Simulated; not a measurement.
# VBr3 (R-3): from the first guess to the electronic structure, part 2 of 2

Aim: bring VBr3 (R-3) to zero pressure, then compute its bands, density of states and charges.

DFT PBE, scalar-relativistic, plane waves, PAW. The steps go on from the part before. The runs add the D3(BJ) dispersion term to the functional named. Spin polarisation is switched off on purpose; where the compound carries moments, volume, stiffness and gap are then not the real material's.

## Step 5: The electronic structure

input.yaml

```yaml
crystal:
  lattice:
    - [3.0243065118, 1.7460841787, 6.1450936233]
    - [-3.0243065118, 1.7460841787, 6.1450936233]
    - [0.0, -3.4921683574, 6.1450936233]
  atoms:
    - { symbol: V, position: [0.1666687282, 0.1666687282, 0.1666687282] }
    - { symbol: V, position: [0.8333312718, 0.8333312718, 0.8333312718] }
    - { symbol: Br, position: [0.7533481702, 0.0853310559, 0.4196367597] }
    - { symbol: Br, position: [0.4196367597, 0.7533481702, 0.0853310559] }
    - { symbol: Br, position: [0.0853310559, 0.4196367597, 0.7533481702] }
    - { symbol: Br, position: [0.5803632403, 0.2466518298, 0.9146689441] }
    - { symbol: Br, position: [0.9146689441, 0.5803632403, 0.2466518298] }
    - { symbol: Br, position: [0.2466518298, 0.9146689441, 0.5803632403] }
basis:
  ecutwfc: 420
  ecutrho_ratio: 4
kpoints:
  mp_grid: { grid: [6, 6, 6] }
  band_path:
    path:
      - [[0.0, 0.0, 0.0], [-0.5, -0.5, -0.5], [-0.5, -0.22049142, -0.77950858]]
      - [[-0.22049142, 0.22049142, -0.5], [0.0, 0.0, -0.5], [0.0, 0.0, 0.0], [0.0, 0.36024571, -0.36024571]]
      - [[-0.36024571, 0.0, -0.63975429], [-0.5, 0.0, -0.5], [0.0, 0.0, 0.0]]
    npoints: 14
hamiltonian:
  xc: pbe
  dispersion: d3bj
scf:
  occupations: { method: gaussian, width: 0.05 }
  n_extra_bands: 23
output:
  forces: true
  stress: true
  eigenvalues: true
  populations: true
  dos: { projected: true, de: 0.02, nscf_kmesh: { grid: [9, 9, 9] } }
  bader: true
```

Command:

```
> dft run input.yaml --threads 2 --pin off --max-ram 5120MiB --backend cpu --events-out ev --progress --plain --runs-dir out
```

Output:

```text
Warning: RAYON_NUM_THREADS=2 ignored (pool sized by the plan → 2); use --threads N
scf.n_extra_bands = 23 over 34 filled bands (N_el = 68.0): the run solves 57 bands
Engine: dft, x86_64-unknown-linux-gnu
Pseudopotentials: kind: paw
Pseudopotential: V, paw, valence charge 13, recommended cutoff 420 eV (normal), V.paw
Pseudopotential: Br, paw, valence charge 7, recommended cutoff 420 eV (normal), Br.paw
Functional definition: PBE
  parameter kappa = 0.804
  parameter beta = 0.06672455060314922
  exchange = pbe_x(kappa = kappa, mu = beta*pi^2/3)
  correlation = pbe_c(beta = beta)
Crystal: 8 atoms, lattice volume = 194.702 Å³
Basis set: ecut = 420 eV, 3825 PW (Γ), exchange–correlation on 96×96×96 points (8 copies of the dense FFT grid, shifted against one another)
Bands: 57, of which v1, the nominal top of the filled ones, is band 34 counted from 1 (33 counted from 0)
Symmetry: 6 space group operations
Space group: R-3 (ITA 148), of the structure as read, at distance tolerance 5.8e-5 Å
k-points: 40 of 216
Non-local potential: V, projectors of the file, l = 0: 3, l = 1: 2, l = 2: 3, l = 3: 1
Non-local potential: Br, projectors of the file, l = 0: 2, l = 1: 2, l = 2: 2
PAW form: soft (Blöchl's): semilocal exchange-correlation on the pseudo side does not see the compensation charge
PAW one-centre angular grid: V, 590 points (default); XC on 64 Gauss nodes
PAW one-centre angular grid: Br, 110 points (default); XC on 64 Gauss nodes
Initial density: superposition of atomic densities (neutral atoms: chi_scale 0, normalization atom), corrected by the library's trained network
Initial wavefunctions: pseudopotential atomic-orbital guess
Functional: x = pbe(κ = 0.804, μ = 0.2195149727645171), c = pbe(β = 0.06672455060314922)
SCF iter   1: F=—  HF=-22532.050186 eV  |F-HF|=—  |Δ(HF+E_count)|=         —  Δρ=4.72e-3  dr2=2.04e-2  ethr=1.77e-3  ⟨swp⟩=7.5  Hψ=11560  notcnv=0  defer=299
preconditioner: auto → LDOS  [metal: Δε(μ)=0.016 eV  Ē_g=11.718 eV  σ=0.050 eV  W_gap=0.18  n_scr=34 (ndim 8)  ℏωp=19.2 eV  f_vac=0.018  D(μ)=11.19/eV (n_scr^D=108)  β→1.0]
SCF iter   2: F=—  HF=-22532.067256 eV  |F-HF|=—  |Δ(HF+E_count)|=   1.71e-2  Δρ=7.48e-3  dr2=4.39e-2  ethr=3.00e-5  ⟨swp⟩=2.0  Hψ=4320  notcnv=0  defer=595
SCF iter   3: F=—  HF=-22532.053726 eV  |F-HF|=—  |Δ(HF+E_count)|=   1.35e-2  Δρ=3.88e-4  dr2=2.70e-4  ethr=3.00e-5  ⟨swp⟩=2.0  Hψ=3196  notcnv=0  defer=595
SCF iter   4: F=—  HF=-22532.053683 eV  |F-HF|=—  |Δ(HF+E_count)|=   4.32e-5  Δρ=1.45e-4  dr2=4.00e-5  ethr=3.98e-7  ⟨swp⟩=2.2  Hψ=2790  notcnv=0  defer=595
SCF iter   5: F=—  HF=-22532.053714 eV  |F-HF|=—  |Δ(HF+E_count)|=   3.13e-5  Δρ=5.52e-5  dr2=5.75e-6  ethr=5.88e-8  ⟨swp⟩=2.2  Hψ=2839  notcnv=0  defer=595
SCF iter   6: F=—  HF=-22532.053714 eV  |F-HF|=—  |Δ(HF+E_count)|=   5.56e-7  Δρ=2.05e-5  dr2=1.13e-6  ethr=8.45e-9  ⟨swp⟩=2.1  Hψ=2465  notcnv=0  defer=595
SCF iter   7: F=—  HF=-22532.053714 eV  |F-HF|=—  |Δ(HF+E_count)|=   5.81e-8  Δρ=9.89e-6  dr2=2.89e-7  ethr=1.67e-9  ⟨swp⟩=2.5  Hψ=2298  notcnv=0  defer=595
SCF iter   8: F=-22532.053713 eV  HF=-22532.053714 eV  |F-HF|=6.72e-8  |Δ(HF+E_count)|=   3.19e-8  Δρ=4.60e-6  dr2=7.45e-8  ethr=1.47e-10  ⟨swp⟩=13.8  Hψ=12425  notcnv=0
SCF 1 converged in 8 iterations: F = -22532.053713 eV  dr2 = 7.45e-8
NSCF: frozen V_eff on 101 k-points
NSCF: frozen V_eff on 125 k-points
SCF converged after 8 iterations
Free energy (F): -22532.053713 eV
Harris-Foulkes:  -22532.053714 eV  (|F-HF|=6.72e-8)
Internal energy: -22532.038812 eV  (E = F + TS)
E sigma→0 (E₀):  -22532.046263 eV
Entropy (-TS):   -0.014902 eV (-1.863 meV/atom)
Fermi energy:    6.628364 eV
--- Per-component energies (eV) ---
  E_band       = -599.602800
  E_kinetic    = 1469.532134
  E_local      = -5088.066378  (includes V_loc(G=0)·N_el)
  E_nonlocal   = 333.593972
  E_hartree    = 2049.309029
  E_xc         = -1844.592036
  E_vxc        = -948.128866  (∫ρ·V_xc dr)
  E_paw        = -15706.062596  (= ΣΔE_a)
  E_vpaw       = -465.172008  (= ΣTr[D̂ρ^β])
  E_aug_tail   = 0.000533  (compensation charges beyond the density's cutoff)
  E_ewald      = -3743.233942
  E_disp       = -2.519529  (pairwise vdW)
  E_smearing   = -0.014902  (= −TS)
  E_closure    = -0.000000  (closes the sum)
  Σ components = -22532.053713   (vs F -22532.053713, Δ=0.00e0)
--- Forces (eV/Å), atoms counted from 1 ---
  atom   1  V     -0.00000000    -0.00000000     0.00460612
  atom   2  V      0.00000000     0.00000000    -0.00460612
  atom   3  Br     0.00105361    -0.00016657     0.00243849
  atom   4  Br    -0.00038256     0.00099574     0.00243849
  atom   5  Br    -0.00067106    -0.00082917     0.00243849
  atom   6  Br     0.00038256    -0.00099574    -0.00243849
  atom   7  Br     0.00067106     0.00082917    -0.00243849
  atom   8  Br    -0.00105361     0.00016657    -0.00243849
  max |Σ_I F_I| component: 9.32e-18 eV/Å
--- Stress (GPa, compression-positive) ---
       -0.002064      -0.000000      -0.000000
        0.000000      -0.002064       0.000000
       -0.000000       0.000000      -0.023385
  P = ⅓ Tr σ = -0.0092 GPa (-0.092 kbar)
--- Band table (eV; the first three rows and the last of 40) ---
  k-point 0: bands = ["-58.3825", "-58.3794", "-32.2823", "-32.2823", "-32.2569", "-32.2569", "-32.1472", "-32.1386", "-9.7997", "-8.9378", "-8.6047", "-8.6047", "-8.5579", "-8.5579", "0.5504", "1.2100", "1.5553", "1.5553", "1.5835", "1.5835", "2.0806", "2.3757", "2.8370", "2.8813", "2.8813", "2.9527", "2.9527", "4.5104", "4.5104", "4.7067", "5.1765", "5.1765", "6.6043", "6.6043", "6.6081", "6.8315", "6.9674", "6.9674", "8.4303", "8.4303", "8.4972", "8.4972", "11.1265", "12.2458", "13.2257", "13.2825", "13.2825", "13.4555", "14.0608", "14.0608", "15.4943", "15.4999", "16.2361", "16.2361", "16.5153", "16.9164", "16.9164"]
  k-point 1: bands = ["-58.3823", "-58.3796", "-32.2828", "-32.2810", "-32.2582", "-32.2564", "-32.1467", "-32.1391", "-9.7228", "-8.9098", "-8.6693", "-8.6282", "-8.5980", "-8.5711", "0.6555", "0.9407", "1.4093", "1.4369", "1.5327", "2.0156", "2.3648", "2.6663", "2.7578", "2.8588", "2.9090", "3.1104", "3.1360", "4.3026", "4.3957", "4.6118", "4.7243", "5.0166", "6.5309", "6.6154", "6.6904", "6.9404", "6.9662", "6.9840", "8.2548", "8.2862", "8.5401", "8.6181", "11.6380", "12.6365", "12.8092", "13.1270", "13.1960", "13.7414", "14.2267", "14.7567", "15.1318", "15.4625", "15.7935", "15.9440", "16.3657", "16.5355", "16.6531"]
  k-point 2: bands = ["-58.3818", "-58.3801", "-32.2838", "-32.2780", "-32.2613", "-32.2553", "-32.1454", "-32.1404", "-9.5098", "-8.8836", "-8.8340", "-8.6809", "-8.6445", "-8.6207", "0.6612", "1.0167", "1.2148", "1.5488", "1.5966", "2.4295", "2.5025", "2.5479", "2.7231", "2.8558", "3.4099", "3.4379", "3.5537", "3.5990", "3.9921", "4.3582", "4.5675", "4.7480", "6.3814", "6.4596", "6.8090", "6.9377", "7.0213", "7.1324", "8.0989", "8.2946", "8.5580", "8.6540", "12.0617", "12.4759", "12.7076", "13.3914", "13.5869", "13.8478", "14.2938", "14.7097", "14.8631", "15.1407", "15.5652", "15.7280", "15.9174", "16.2322", "16.4086"]
  k-point 39: bands = ["-58.3825", "-58.3794", "-32.2823", "-32.2823", "-32.2569", "-32.2569", "-32.1472", "-32.1386", "-9.5989", "-9.1938", "-8.6034", "-8.6034", "-8.5609", "-8.5609", "1.0827", "1.5191", "1.6267", "1.6267", "1.7495", "1.7495", "2.1244", "2.4659", "2.7157", "2.7811", "2.7811", "2.8844", "2.8844", "3.2558", "4.3485", "4.3485", "5.0681", "5.0681", "6.6107", "6.6107", "6.8293", "6.8354", "7.0548", "7.0548", "8.2708", "8.2708", "8.4705", "8.4705", "12.4032", "12.5195", "12.5886", "13.1578", "14.1473", "14.1473", "14.8860", "14.8860", "15.1664", "16.0722", "16.1162", "16.2152", "16.2152", "16.5686", "16.5686"]
--- Löwdin populations: 8 sites ---
  site symbol       q [e]
     0      V     12.3308
     1      V     12.3308
     2     Br      7.1593
     3     Br      7.1593
     4     Br      7.1593
     5     Br      7.1593
     6     Br      7.1593
     7     Br      7.1593
  spilling = 0.005624 (of n_electrons = 68.000000)
--- Bader charges: 8 sites ---
  site symbol  charge [e]  shift [e]
     0      V      1.4363     0.0019
     1      V      1.4363     0.0019
     2     Br     -0.4788     0.0006
     3     Br     -0.4788     0.0006
     4     Br     -0.4788     0.0006
     5     Br     -0.4788     0.0006
     6     Br     -0.4788     0.0006
     7     Br     -0.4788     0.0006
  estimated error of the sums over rays = 5.9e-4 e
```

Wall time 97 s (2 threads of Intel Xeon at 2.70GHz, shared host); peak memory 1 GiB.

Read off: volume 24.338 Å³/atom, pressure -0.01 GPa, a metal on this mesh.

Levels next to the Fermi level at the named points, in eV from the Fermi level:

```
point             filled           empty
    Γ  -0.02 -0.02 -0.02  0.20 0.34 0.34
    T  -1.56 -0.02 -0.02  0.20 0.21 0.43
   H2  -0.23 -0.18 -0.11  0.30 0.54 0.60
   H0  -0.23 -0.18 -0.11  0.30 0.54 0.60
    L  -1.94 -0.39 -0.25  0.22 0.29 0.43
   S0  -0.28 -0.16 -0.15  0.28 0.51 0.62
   S2  -0.28 -0.16 -0.15  0.28 0.51 0.62
    F  -1.98 -0.26 -0.21  0.13 0.23 0.45
```

Bands that cross the Fermi level on the path (counted from 0), with the number of crossings: 33: 4, 34: 8.

The density of states, summed over windows 1 eV wide (Fermi level at zero):

```
from  to  total  Br 4p  V 3d
  -7  -6   0.00   0.00  0.00
  -6  -5   7.10   6.01  0.49
  -5  -4   7.87   6.61  1.02
  -4  -3  10.22   8.33  1.66
  -3  -2   8.74   7.94  0.65
  -2  -1   2.07   1.95  0.10
  -1   0   3.32   0.43  2.81
   0   1   8.68   1.17  7.40
   1   2   6.44   1.88  4.24
   2   3   1.56   0.46  1.02
   3   4   0.00   0.00  0.00
   4   5   0.04   0.00  0.00
   5   6   2.65   0.18  0.02
```

The projection uses the shells of the potentials' files: it has no valence p orbitals on V, so such weight is missing from the shares.

## Step 6: Summary of results

What follows sums up all 2 parts. Changes of volume or cell count from the first structure of part 1.

| quantity | value |
| --- | --- |
| space group | R-3 (No. 148) |
| conventional cell | a = 6.049 Å, b = 6.049 Å, c = 18.435 Å, α = 90.00°, β = 90.00°, γ = 120.00° |
| volume | 24.338 Å³/atom |
| pressure | -0.01 GPa |
| gap | none (metal) |
| states at the Fermi level | 12 per eV per cell |
| Bader charges | V +1.44; Br -0.48 e |

In words: From the first run shown, the volume went from 26.92 to 24.34 Å³/atom (-9.6 %) in 2 runs, where the pressure is zero within 0.01 GPa. Bands cross the Fermi level, so it is a metal at this level; the largest share of the states at the Fermi level is V 3d (84 % of the projected weight). V gives up the most charge, +1.44 e by Bader's partition. Measured lattice constant a of VBr3: 6.3824 Å (300 K; “Unique magnetic structure of the vdW antiferromagnet VBr3”, 2024, arxiv:2407.16253). This calculation gives 6.049 Å (-5.2 %). The calculation is for 0 K without zero-point motion. Against the measured lattice constant c of VBr3, 18.4384 Å (300 K; “Unique magnetic structure of the vdW antiferromagnet VBr3”, 2024, arxiv:2407.16253), the calculated 18.435 Å is off by 0.0 %. Spin polarisation wasn't allowed in this run.
